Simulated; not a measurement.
# Sn4Pd: structure and electronic properties, part 2 of 3

This session takes Sn4Pd and sets out to relax cell and atoms and compute bands, density of states and charges.

DFT PBEsol, scalar-relativistic, plane waves, PAW.

## 3. Full relaxation

File input.yaml:

```yaml
crystal:
  lattice:
    - [6.3888, 0.0, 0.0]
    - [0.0, 3.22075, 5.7231]
    - [0.0, -3.22075, 5.7231]
  atoms:
    - { symbol: Sn, position: [0.1702, 0.4592, 0.803] }
    - { symbol: Sn, position: [0.8298, 0.803, 0.4592] }
    - { symbol: Sn, position: [0.3298, 0.9592, 0.303] }
    - { symbol: Sn, position: [0.6702, 0.303, 0.9592] }
    - { symbol: Sn, position: [0.3303, 0.0438, 0.7114] }
    - { symbol: Sn, position: [0.6697, 0.7114, 0.0438] }
    - { symbol: Sn, position: [0.1697, 0.5438, 0.2114] }
    - { symbol: Sn, position: [0.8303, 0.2114, 0.5438] }
    - { symbol: Pd, position: [0.0, 0.0, 0.0] }
    - { symbol: Pd, position: [0.5, 0.5, 0.5] }
basis:
  ecutwfc: 420
kpoints:
  mp_grid: { grid: [6, 6, 6] }
hamiltonian:
  xc: pbesol
scf:
  occupations: { method: gaussian, width: 0.1 }
output:
  forces: true
  stress: true
  eigenvalues: true
relax:
  adjacent_minimum: "off"
  f_tol: 0.005
  max_steps: 80
  cell: { stress_tol: 0.05 }
```

Command:

```
$ dft run input.yaml --threads 2 --pin off --max-ram 5120MiB --backend cpu --events-out ev --progress --plain --runs-dir out
```

What it wrote:

```text
Warning: RAYON_NUM_THREADS=2 ignored (pool sized by the plan → 2); use --threads N
Engine: dft, aarch64-unknown-linux-gnu
[... 4 set-up lines as earlier in the session ...]
  exchange = pbesol_x
  correlation = pbesol_c
Crystal: 10 atoms, lattice volume = 235.525 Å³
Basis set: ecut = 420 eV, 4601 PW (Γ), exchange–correlation on 90×90×90 points (8 copies of the dense FFT grid, shifted against one another)
Bands: 89, of which v1, the nominal top of the filled ones, is band 74 counted from 1 (73 counted from 0)
[... 2 set-up lines as earlier in the session ...]
k-points: 52 of 216 (time reversal used)
Non-local potential: Sn, projectors of the file, l = 0: 2, l = 1: 2, l = 2: 2, l = 3: 2
Non-local potential: Pd, projectors of the file, l = 0: 2, l = 1: 2, l = 2: 2, l = 3: 1
PAW form: soft (Blöchl's): semilocal exchange-correlation on the pseudo side does not see the compensation charge
PAW frozen core: Sn, regenerated for the run's functional, and the local potential with it (the file was generated under x = pbe(κ = 0.804, μ = 0.2195149727645171), c = pbe(β = 0.06672455060314922))
PAW frozen core: Pd, regenerated for the run's functional, and the local potential with it (the file was generated under x = pbe(κ = 0.804, μ = 0.2195149727645171), c = pbe(β = 0.06672455060314922))
PAW one-centre angular grid: Sn, 590 points (default); XC on 64 Gauss nodes
PAW one-centre angular grid: Pd, 590 points (default); XC on 64 Gauss nodes
Initial density: superposition of atomic densities (neutral atoms: chi_scale 0, normalization atom), corrected by the library's trained network
Initial wavefunctions: pseudopotential atomic-orbital guess
Functional: x = pbesol(κ = 0.804, μ = 0.12345679012345678), c = pbesol(β = 0.046)
SCF iter   1: F=—  HF=-61414.324361 eV  |F-HF|=—  |Δ(HF+E_count)|=         —  Δρ=5.74e-3  dr2=7.73e-2  ethr=1.77e-3  ⟨swp⟩=6.3  Hψ=18425  notcnv=0  defer=59
preconditioner: auto → Kerker (q_TF=auto, 2.525 Å⁻¹)  [metal: Δε(μ)=0.007 eV  Ē_g=17.696 eV  σ=0.100 eV  W_gap=0.04  n_scr=70 (ndim 8)  ℏωp=27.8 eV  f_vac=0.000  D(μ)=3.52/eV (n_scr^D=20)]
SCF iter   2: F=—  HF=-61414.309092 eV  |F-HF|=—  |Δ(HF+E_count)|=   1.53e-2  Δρ=2.25e-3  dr2=1.19e-2  ethr=5.22e-5  ⟨swp⟩=2.8  Hψ=9248  notcnv=0  defer=78
SCF iter   3: F=—  HF=-61414.306722 eV  |F-HF|=—  |Δ(HF+E_count)|=   2.37e-3  Δρ=5.78e-4  dr2=8.08e-4  ethr=8.03e-6  ⟨swp⟩=3.0  Hψ=8300  notcnv=0  defer=78
SCF iter   4: F=—  HF=-61414.306599 eV  |F-HF|=—  |Δ(HF+E_count)|=   1.24e-4  Δρ=1.03e-4  dr2=2.38e-5  ethr=5.46e-7  ⟨swp⟩=2.0  Hψ=5490  notcnv=0  defer=78
SCF iter   5: F=—  HF=-61414.306520 eV  |F-HF|=—  |Δ(HF+E_count)|=   7.82e-5  Δρ=3.58e-5  dr2=2.81e-6  ethr=1.61e-8  ⟨swp⟩=2.8  Hψ=8105  notcnv=0  defer=78
SCF iter   6: F=—  HF=-61414.306520 eV  |F-HF|=—  |Δ(HF+E_count)|=   2.08e-7  Δρ=8.41e-6  dr2=2.93e-7  ethr=1.90e-9  ⟨swp⟩=2.0  Hψ=7589  notcnv=0  defer=78
SCF iter   7: F=-61414.306520 eV  HF=-61414.306520 eV  |F-HF|=1.54e-8  |Δ(HF+E_count)|=  2.55e-10  Δρ=2.27e-6  dr2=2.98e-8  ethr=6.76e-11  ⟨swp⟩=10.2  Hψ=19554  notcnv=0
SCF 1 converged in 7 iterations: F = -61414.306520 eV  dr2 = 2.98e-8
relax step   1: F+E_penalty+E_count = -61414.30652024 eV  Δ(F+E_penalty+E_count) = +0.000e0 eV  max|allowed force component| = 2.050e-1 eV/Å  Δτ_max = 0.0000 Å  P = -0.076 GPa  Ω = 235.525 Å³  (7 SCF iters, dr2 threshold 1.00e-7 eV, accepted)
Crystal: 10 atoms, lattice volume = 235.898 Å³
Basis set: ecut = 420 eV, 4609 PW (Γ), exchange–correlation on 90×90×90 points (8 copies of the dense FFT grid, shifted against one another)
Initial density: handed on by an earlier stage of this run
Initial wavefunctions: those handed on with the density
iter 1 solved again at ethr=1.13e-5 eV; its pass at ethr=3.10e-3 eV (dr2=1.67e-2 eV) is discarded
SCF iter   1: F=—  HF=-61414.323600 eV  |F-HF|=—  |Δ(HF+E_count)|=         —  Δρ=2.81e-3  dr2=1.68e-2  ethr=1.13e-5  ⟨swp⟩=2.2  Hψ=18732  notcnv=0
preconditioner: auto → Kerker (q_TF=auto, 2.524 Å⁻¹)  [metal: Δε(μ)=0.018 eV  Ē_g=17.752 eV  σ=0.100 eV  W_gap=0.10  n_scr=70 (ndim 8)  ℏωp=27.8 eV  f_vac=0.000  D(μ)=3.32/eV (n_scr^D=20)]
SCF iter   2: F=—  HF=-61414.319719 eV  |F-HF|=—  |Δ(HF+E_count)|=   3.88e-3  Δρ=1.58e-3  dr2=5.31e-3  ethr=1.13e-5  ⟨swp⟩=2.0  Hψ=5087  notcnv=0
SCF iter   3: F=—  HF=-61414.318243 eV  |F-HF|=—  |Δ(HF+E_count)|=   1.48e-3  Δρ=2.47e-4  dr2=2.15e-4  ethr=3.59e-6  ⟨swp⟩=2.0  Hψ=8166  notcnv=0
SCF iter   4: F=—  HF=-61414.318145 eV  |F-HF|=—  |Δ(HF+E_count)|=   9.76e-5  Δρ=7.63e-5  dr2=3.37e-5  ethr=1.45e-7  ⟨swp⟩=2.0  Hψ=5349  notcnv=0
SCF iter   5: F=—  HF=-61414.318139 eV  |F-HF|=—  |Δ(HF+E_count)|=   6.74e-6  Δρ=2.76e-5  dr2=7.34e-6  ethr=2.27e-8  ⟨swp⟩=2.9  Hψ=8147  notcnv=0
SCF iter   6: F=-61414.318137 eV  HF=-61414.318137 eV  |F-HF|=2.51e-7  |Δ(HF+E_count)|=   1.62e-6  Δρ=1.28e-5  dr2=4.59e-7  ethr=6.76e-10  ⟨swp⟩=5.8  Hψ=19093  notcnv=0
SCF 2 converged in 6 iterations: F = -61414.318137 eV  dr2 = 4.59e-7
relax step   2: F+E_penalty+E_count = -61414.31813666 eV  Δ(F+E_penalty+E_count) = -1.162e-2 eV  max|allowed force component| = 9.145e-2 eV/Å  Δτ_max = 0.0328 Å  P = +0.111 GPa  Ω = 235.898 Å³  energy of the carried Pulay correction = -1.127e-4 eV  (6 SCF iters, dr2 threshold 1.00e-6 eV, accepted)
Crystal: 10 atoms, lattice volume = 235.837 Å³
iter 1 solved again at ethr=8.34e-7 eV; its pass at ethr=3.10e-3 eV (dr2=1.23e-3 eV) is discarded
SCF iter   1: F=—  HF=-61414.322314 eV  |F-HF|=—  |Δ(HF+E_count)|=         —  Δρ=7.59e-4  dr2=1.23e-3  ethr=8.34e-7  ⟨swp⟩=2.4  Hψ=20049  notcnv=0
preconditioner: auto → Kerker (q_TF=auto, 2.524 Å⁻¹)  [metal: Δε(μ)=0.028 eV  Ē_g=17.743 eV  σ=0.100 eV  W_gap=0.16  n_scr=70 (ndim 8)  ℏωp=27.8 eV  f_vac=0.000  D(μ)=3.42/eV (n_scr^D=20)]
SCF iter   2: F=—  HF=-61414.322057 eV  |F-HF|=—  |Δ(HF+E_count)|=   2.58e-4  Δρ=4.16e-4  dr2=3.92e-4  ethr=8.34e-7  ⟨swp⟩=2.0  Hψ=5063  notcnv=0
SCF iter   3: F=—  HF=-61414.321867 eV  |F-HF|=—  |Δ(HF+E_count)|=   1.90e-4  Δρ=6.97e-5  dr2=2.93e-5  ethr=2.65e-7  ⟨swp⟩=2.0  Hψ=5717  notcnv=0
SCF iter   4: F=—  HF=-61414.321862 eV  |F-HF|=—  |Δ(HF+E_count)|=   5.08e-6  Δρ=2.51e-5  dr2=4.83e-6  ethr=1.98e-8  ⟨swp⟩=2.5  Hψ=6869  notcnv=0
SCF iter   5: F=—  HF=-61414.321861 eV  |F-HF|=—  |Δ(HF+E_count)|=   1.13e-6  Δρ=9.16e-6  dr2=7.92e-7  ethr=3.26e-9  ⟨swp⟩=2.6  Hψ=6869  notcnv=0
SCF iter   6: F=-61414.321860 eV  HF=-61414.321860 eV  |F-HF|=7.20e-9  |Δ(HF+E_count)|=   1.61e-7  Δρ=2.70e-6  dr2=2.28e-8  ethr=3.53e-10  ⟨swp⟩=7.7  Hψ=17941  notcnv=0
SCF 3 converged in 6 iterations: F = -61414.321860 eV  dr2 = 2.28e-8
relax step   3: F+E_penalty+E_count = -61414.32186041 eV  Δ(F+E_penalty+E_count) = -3.724e-3 eV  max|allowed force component| = 4.569e-3 eV/Å  Δτ_max = 0.0106 Å  P = -0.063 GPa  Ω = 235.837 Å³  energy of the carried Pulay correction = -9.423e-5 eV  (6 SCF iters, dr2 threshold 5.23e-7 eV, accepted)
Crystal: 10 atoms, lattice volume = 235.544 Å³
Basis set: ecut = 420 eV, 4593 PW (Γ), exchange–correlation on 90×90×90 points (8 copies of the dense FFT grid, shifted against one another)
iter 1 solved again at ethr=1.20e-7 eV; its pass at ethr=3.10e-3 eV (dr2=1.78e-4 eV) is discarded
SCF iter   1: F=—  HF=-61414.322152 eV  |F-HF|=—  |Δ(HF+E_count)|=         —  Δρ=2.18e-4  dr2=1.99e-4  ethr=1.20e-7  ⟨swp⟩=2.9  Hψ=19560  notcnv=0
preconditioner: auto → Kerker (q_TF=auto, 2.525 Å⁻¹)  [metal: Δε(μ)=0.025 eV  Ē_g=17.749 eV  σ=0.100 eV  W_gap=0.14  n_scr=70 (ndim 8)  ℏωp=27.8 eV  f_vac=0.000  D(μ)=3.40/eV (n_scr^D=20)]
SCF iter   2: F=—  HF=-61414.322139 eV  |F-HF|=—  |Δ(HF+E_count)|=   1.28e-5  Δρ=1.04e-4  dr2=5.22e-5  ethr=1.20e-7  ⟨swp⟩=1.8  Hψ=4726  notcnv=0
SCF iter   3: F=—  HF=-61414.322122 eV  |F-HF|=—  |Δ(HF+E_count)|=   1.67e-5  Δρ=2.63e-5  dr2=5.14e-6  ethr=3.53e-8  ⟨swp⟩=2.0  Hψ=5182  notcnv=0
SCF iter   4: F=—  HF=-61414.322047 eV  |F-HF|=—  |Δ(HF+E_count)|=   7.49e-5  Δρ=7.45e-6  dr2=2.88e-7  ethr=3.47e-9  ⟨swp⟩=2.0  Hψ=5329  notcnv=0
SCF iter   5: F=—  HF=-61414.322047 eV  |F-HF|=—  |Δ(HF+E_count)|=   6.65e-8  Δρ=2.25e-6  dr2=2.82e-8  ethr=1.95e-10  ⟨swp⟩=2.0  Hψ=5835  notcnv=0
SCF iter   6: F=-61414.322047 eV  HF=-61414.322047 eV  |F-HF|=1.19e-9  |Δ(HF+E_count)|=   5.12e-9  Δρ=7.38e-7  dr2=1.85e-9  ethr=1.20e-11  ⟨swp⟩=6.8  Hψ=17052  notcnv=0
SCF 4 converged in 6 iterations: F = -61414.322047 eV  dr2 = 1.85e-9
relax step   4: F+E_penalty+E_count = -61414.32204719 eV  Δ(F+E_penalty+E_count) = -1.868e-4 eV  max|allowed force component| = 1.698e-3 eV/Å  Δτ_max = 0.0020 Å  P = +0.014 GPa  Ω = 235.544 Å³  energy of the carried Pulay correction = -5.613e-6 eV  (6 SCF iters, dr2 threshold 1.78e-8 eV, accepted)
Initial wavefunctions: pseudopotential atomic-orbital guess (no wavefunctions were taken with the density)
iter 1 solved again at ethr=1.40e-8 eV; its pass at ethr=3.10e-3 eV (dr2=2.07e-5 eV) is discarded
SCF iter   1: F=—  HF=-61414.322132 eV  |F-HF|=—  |Δ(HF+E_count)|=         —  Δρ=1.72e-5  dr2=1.79e-8  ethr=1.40e-8  ⟨swp⟩=4.0  Hψ=32591  notcnv=0
preconditioner: auto → Kerker (q_TF=auto, 2.525 Å⁻¹)  [metal: Δε(μ)=0.026 eV  Ē_g=17.749 eV  σ=0.100 eV  W_gap=0.15  n_scr=70 (ndim 8)  ℏωp=27.8 eV  f_vac=0.000  D(μ)=3.40/eV (n_scr^D=20)]
SCF iter   2: F=—  HF=-61414.322065 eV  |F-HF|=—  |Δ(HF+E_count)|=   6.75e-5  Δρ=8.71e-6  dr2=5.06e-9  ethr=1.21e-11  ⟨swp⟩=2.7  Hψ=8671  notcnv=0
SCF iter   3: F=—  HF=-61414.322065 eV  |F-HF|=—  |Δ(HF+E_count)|=   1.53e-7  Δρ=2.20e-7  dr2=2.01e-10  ethr=3.42e-12  ⟨swp⟩=1.0  Hψ=4628  notcnv=0
iter 4 did not close the SCF: its close was put off for the readings that it lacked (scf_convergence_deferred on its scf_iter line)
SCF iter   4: F=-61414.322065 eV  HF=-61414.322065 eV  |F-HF|=3.64e-11  |Δ(HF+E_count)|=  5.82e-11  Δρ=1.27e-7  dr2=8.72e-11  ethr=1.00e-12  ⟨swp⟩=1.0  Hψ=4628  notcnv=0
iter 5 did not close the SCF: its close was put off for the readings that it lacked (scf_convergence_deferred on its scf_iter line)
SCF iter   5: F=-61414.322065 eV  HF=-61414.322065 eV  |F-HF|=1.46e-11  |Δ(HF+E_count)|=    0.00e0  Δρ=3.46e-8  dr2=3.99e-12  ethr=1.00e-12  ⟨swp⟩=1.0  Hψ=4628  notcnv=0
iter 6 did not close the SCF: its close was put off for the readings that it lacked (scf_convergence_deferred on its scf_iter line)
SCF iter   6: F=-61414.322065 eV  HF=-61414.322065 eV  |F-HF|=1.46e-11  |Δ(HF+E_count)|=  7.28e-12  Δρ=1.31e-8  dr2=4.26e-13  ethr=1.00e-12  ⟨swp⟩=1.0  Hψ=4628  notcnv=0
iter 7 did not close the SCF: its close was put off for the readings that it lacked (scf_convergence_deferred on its scf_iter line)
SCF iter   7: F=-61414.322065 eV  HF=-61414.322065 eV  |F-HF|=1.46e-11  |Δ(HF+E_count)|=  7.28e-12  Δρ=3.42e-9  dr2=3.21e-14  ethr=1.00e-12  ⟨swp⟩=1.0  Hψ=4628  notcnv=0
SCF iter   8: F=-61414.322065 eV  HF=-61414.322065 eV  |F-HF|=0.00e0  |Δ(HF+E_count)|=  2.91e-11  Δρ=9.80e-10  dr2=4.12e-15  ethr=1.00e-12  ⟨swp⟩=2.0  Hψ=10800  notcnv=0
SCF 5 converged in 8 iterations: F = -61414.322065 eV  dr2 = 4.12e-15
relax step   5: F+E_penalty+E_count = -61414.32206513 eV  Δ(F+E_penalty+E_count) = -1.794e-5 eV  max|allowed force component| = 1.692e-3 eV/Å  Δτ_max = 0.0000 Å  P = +0.014 GPa  Ω = 235.544 Å³  stress off target by 1.57e-2 GPa  SCF on the basis re-selected at this cell (its energy is not comparable with the rows above)  (8 SCF iters)
basis re-selected at this cell: Δ(F+E_penalty+E_count) = -1.794e-5 eV, ΔP = +0.000 GPa vs the last step (what re-selecting the basis moved, of the pressure what is left beyond the Pulay correction that the steps carried, after the strain that the cell walked since its last selection, with what the two solves' SCF thresholds leave and, on support functions, any second-order correction that the steps lacked; it is no measure of the basis error at this ecutwfc). This SCF's stress stands 1.57e-2 GPa from its target on what of the cell is left free (relax.cell.stress_tol is 5.00e-2 GPa) and its largest allowed force component is 1.69e-3 eV/Å (relax.f_tol is 5.00e-3 eV/Å): within both
SCF converged after 8 iterations
Free energy (F): -61414.322065 eV
Harris-Foulkes:  -61414.322065 eV  (|F-HF|=0.00e0)
Internal energy: -61414.305046 eV  (E = F + TS)
E sigma→0 (E₀):  -61414.313555 eV
Entropy (-TS):   -0.017019 eV (-1.702 meV/atom)
Fermi energy:    12.533269 eV
--- Per-component energies (eV) ---
  E_band       = -1030.301620
  E_kinetic    = 2529.775147
  E_local      = -11936.841160  (includes V_loc(G=0)·N_el)
  E_nonlocal   = 193.080353
  E_hartree    = 6442.478953
  E_xc         = -3374.128546
  E_vxc        = -1203.982015  (∫ρ·V_xc dr)
  E_paw        = -39890.740005  (= ΣΔE_a)
  E_vpaw       = -3497.292243  (= ΣTr[D̂ρ^β])
  E_aug_tail   = 0.000394  (compensation charges beyond the density's cutoff)
  E_ewald      = -15380.813947
  E_core_change = 2.883766  (= ΣΔE_core)
  E_smearing   = -0.017019  (= −TS)
  E_closure    = -0.000000  (closes the sum)
  Σ components = -61414.322065   (vs F -61414.322065, Δ=0.00e0)
--- Forces (eV/Å), atoms counted from 1 ---
  atom   1  Sn    -0.00169244     0.00124403    -0.00026745
  atom   2  Sn     0.00169244    -0.00124403    -0.00026745
  atom   3  Sn     0.00169244     0.00124403    -0.00026745
  atom   4  Sn    -0.00169244    -0.00124403    -0.00026745
  atom   5  Sn    -0.00033936     0.00028147     0.00048724
  atom   6  Sn     0.00033936    -0.00028147     0.00048724
  atom   7  Sn     0.00033936     0.00028147     0.00048724
  atom   8  Sn    -0.00033936    -0.00028147     0.00048724
  atom   9  Pd     0.00000000    -0.00000000    -0.00043949
  atom  10  Pd    -0.00000000     0.00000000    -0.00043949
  max |Σ_I F_I| component: 1.61e-7 eV/Å
--- Stress (GPa, compression-positive) ---
        0.013242      -0.000000       0.000000
       -0.000000       0.013363      -0.000000
        0.000000      -0.000000       0.015699
  P = ⅓ Tr σ = 0.0141 GPa (0.141 kbar)
--- Band table (eV; the first three rows and the last of 52) ---
  k-point 0: bands = ["-72.4878", "-72.4878", "-38.2848", "-38.2845", "-38.2834", "-38.2831", "-38.1799", "-38.1797", "-8.9843", "-8.9819", "-8.9618", "-8.9352", "-8.9194", "-8.9186", "-8.9174", "-8.9064", "-8.9012", "-8.8921", "-8.8845", "-8.8820", "-8.8613", "-8.8520", "-8.8508", "-8.8400", "-8.8377", "-8.8360", "-8.8299", "-8.8227", "-8.8143", "-8.8119", "-8.7994", "-8.7958", "-8.7820", "-8.7815", "-8.7683", "-8.7543", "-8.7534", "-8.7504", "-8.7461", "-8.7451", "-8.7425", "-8.7415", "-8.7234", "-8.7172", "-8.7092", "-8.6957", "-8.6809", "-8.6686", "1.2776", "4.5142", "5.0328", "5.2697", "5.3315", "5.5244", "6.2669", "6.9480", "7.0996", "7.7128", "7.7136", "8.2881", "8.3000", "8.8502", "8.9521", "9.0797", "9.2945", "9.6022", "9.9601", "9.9612", "10.2553", "10.2793", "10.4872", "10.5526", "11.6867", "12.0954", "12.2189", "12.2846", "12.6324", "12.8368", "13.5197", "15.9137", "16.4003", "17.0891", "17.4829", "17.6712", "17.7502", "18.5597", "18.5934", "18.7760", "19.0349"]
  k-point 1: bands = ["-72.4878", "-72.4878", "-38.2848", "-38.2845", "-38.2834", "-38.2832", "-38.1798", "-38.1797", "-8.9813", "-8.9772", "-8.9615", "-8.9379", "-8.9362", "-8.9211", "-8.9149", "-8.8972", "-8.8926", "-8.8861", "-8.8831", "-8.8809", "-8.8578", "-8.8559", "-8.8516", "-8.8465", "-8.8356", "-8.8352", "-8.8255", "-8.8210", "-8.8151", "-8.8052", "-8.8002", "-8.7949", "-8.7880", "-8.7830", "-8.7661", "-8.7605", "-8.7577", "-8.7509", "-8.7488", "-8.7488", "-8.7454", "-8.7354", "-8.7214", "-8.7155", "-8.7119", "-8.6912", "-8.6861", "-8.6714", "1.4160", "4.4485", "4.6101", "5.0497", "5.0948", "5.6913", "6.3122", "6.9210", "7.4527", "7.8373", "7.9942", "8.3486", "8.3584", "8.7407", "8.9112", "9.2421", "9.3262", "9.4730", "9.7054", "10.0219", "10.0647", "10.2366", "10.4196", "10.9415", "11.4020", "12.0903", "12.3886", "12.7622", "12.9317", "13.6854", "14.1363", "14.8947", "15.8857", "16.6318", "17.1364", "17.7628", "17.7941", "18.1142", "18.2502", "18.2874", "18.6624"]
  k-point 2: bands = ["-72.4878", "-72.4878", "-38.2847", "-38.2846", "-38.2834", "-38.2832", "-38.1798", "-38.1797", "-8.9754", "-8.9700", "-8.9598", "-8.9490", "-8.9340", "-8.9208", "-8.9206", "-8.9010", "-8.8871", "-8.8833", "-8.8780", "-8.8665", "-8.8654", "-8.8494", "-8.8486", "-8.8419", "-8.8367", "-8.8301", "-8.8270", "-8.8161", "-8.8084", "-8.8069", "-8.8017", "-8.7975", "-8.7909", "-8.7850", "-8.7794", "-8.7701", "-8.7604", "-8.7539", "-8.7485", "-8.7484", "-8.7384", "-8.7331", "-8.7237", "-8.7193", "-8.7059", "-8.7039", "-8.6837", "-8.6763", "1.8288", "3.4153", "4.7667", "4.8026", "4.9720", "5.7687", "6.2818", "6.8244", "7.6486", "8.0352", "8.2510", "8.4308", "8.6328", "8.6863", "8.9147", "9.1811", "9.2918", "9.3401", "9.6825", "10.0220", "10.2617", "10.3501", "10.6176", "10.8163", "11.8078", "12.4985", "12.5186", "13.0370", "13.7438", "14.3319", "14.5881", "14.9269", "15.9728", "16.0181", "16.3847", "16.5144", "17.0585", "17.5320", "17.5972", "17.8937", "18.1445"]
  k-point 51: bands = ["-72.4878", "-72.4878", "-38.2847", "-38.2847", "-38.2833", "-38.2833", "-38.1798", "-38.1798", "-8.9716", "-8.9716", "-8.9468", "-8.9468", "-8.9081", "-8.9081", "-8.8951", "-8.8951", "-8.8892", "-8.8892", "-8.8669", "-8.8669", "-8.8663", "-8.8663", "-8.8504", "-8.8504", "-8.8322", "-8.8322", "-8.8309", "-8.8309", "-8.8066", "-8.8066", "-8.8045", "-8.8045", "-8.7945", "-8.7945", "-8.7641", "-8.7641", "-8.7607", "-8.7607", "-8.7447", "-8.7447", "-8.7408", "-8.7408", "-8.7168", "-8.7168", "-8.7115", "-8.7115", "-8.6964", "-8.6964", "3.1798", "3.1798", "3.5967", "3.5967", "5.1333", "5.1333", "6.5969", "6.5969", "7.9086", "7.9086", "8.5999", "8.5999", "8.7900", "8.7900", "8.8770", "8.8770", "9.2354", "9.2354", "10.6578", "10.6578", "11.3802", "11.3802", "11.7450", "11.7450", "12.3311", "12.3311", "13.1243", "13.1243", "13.5138", "13.5138", "14.1023", "14.1023", "14.7803", "14.7803", "15.0137", "15.0137", "16.3815", "16.3815", "17.6928", "17.6928", "17.7633"]
--- Relaxed structure (4 steps of the walk, 4 accepted, 1 SCFs on fresh bases) ---
  F+E_penalty+E_count = -61414.32206513 eV   max|allowed force component| = 1.692e-3 eV/Å   (the final SCF, on the basis selected at the relaxed cell)
  cell:  # Å, volume = 235.5439 Å³
    - [6.397846277823806, 0.0, 0.0]
    - [0.0, 3.221469938851087, 5.714180537921283]
    - [0.0, -3.221469938851087, 5.714180537921283]
  atoms:
    - { symbol: Sn, position: [0.16969162576919458, 0.46107417559887953, 0.7976089250272339] }
    - { symbol: Sn, position: [0.8303083742308053, 0.7976089250272339, 0.46107417559887953] }
    - { symbol: Sn, position: [0.33030837423080533, 0.9610741755988796, 0.2976089250272338] }
    - { symbol: Sn, position: [0.6696916257691946, 0.2976089250272338, 0.9610741755988796] }
    - { symbol: Sn, position: [0.33039777809194976, 0.04582172995759404, 0.7094271018516835] }
    - { symbol: Sn, position: [0.6696022219080502, 0.7094271018516835, 0.04582172995759404] }
    - { symbol: Sn, position: [0.16960222190805016, 0.5458217299575939, 0.20942710185168342] }
    - { symbol: Sn, position: [0.8303977780919498, 0.20942710185168342, 0.5458217299575939] }
    - { symbol: Pd, position: [1.6970357069957737e-21, 0.003468067564609734, 0.003468067564609734] }
    - { symbol: Pd, position: [0.5, 0.5034680675646098, 0.5034680675646098] }
```


The steps of the relaxation:

| step | E - E(step 1) (eV/cell) | largest force component (eV/Å) | pressure (GPa) | volume (Å³) |
| --- | --- | --- | --- | --- |
| 1 | 0.0000 | 0.2050 | -0.08 | 235.53 |
| 2 | -0.0116 | 0.0915 | 0.11 | 235.90 |
| 3 | -0.0153 | 0.0046 | -0.06 | 235.84 |
| 4 | -0.0155 | 0.0017 | 0.01 | 235.54 |
| 5 | -0.0155 | 0.0017 | 0.01 | 235.54 |

Step 1 is the start. Step 5 repeats the geometry before it on a plane-wave basis chosen anew for that cell, so its energy need not be comparable with the rows above.

Lengths and angles in the start's conventional setting:

|  | before | after | change |
| --- | --- | --- | --- |
| a (Å) | 6.389 | 6.398 | +0.1 % |
| b (Å) | 6.441 | 6.443 | 0.0 % |
| c (Å) | 11.446 | 11.428 | -0.2 % |
| volume (Å³/atom) | 23.55 | 23.55 | 0.0 % |
| shortest distance (Å) | 2.750 | 2.777 | +1.0 % |
| space group (0.01 Å) | Aea2 | Ccce | changed |

(Part 2 of 3 ends here.)

Wall times with 10 atoms in the input: PBEsol single point (2 runs), 19 s to 7.7 min each; PBEsol cell relaxation, 5.4 min. They ran on 2 threads of Arm Neoverse V2. This isn't a like-for-like benchmark. The hosts were shared, so the times are rough. The program was a development build.
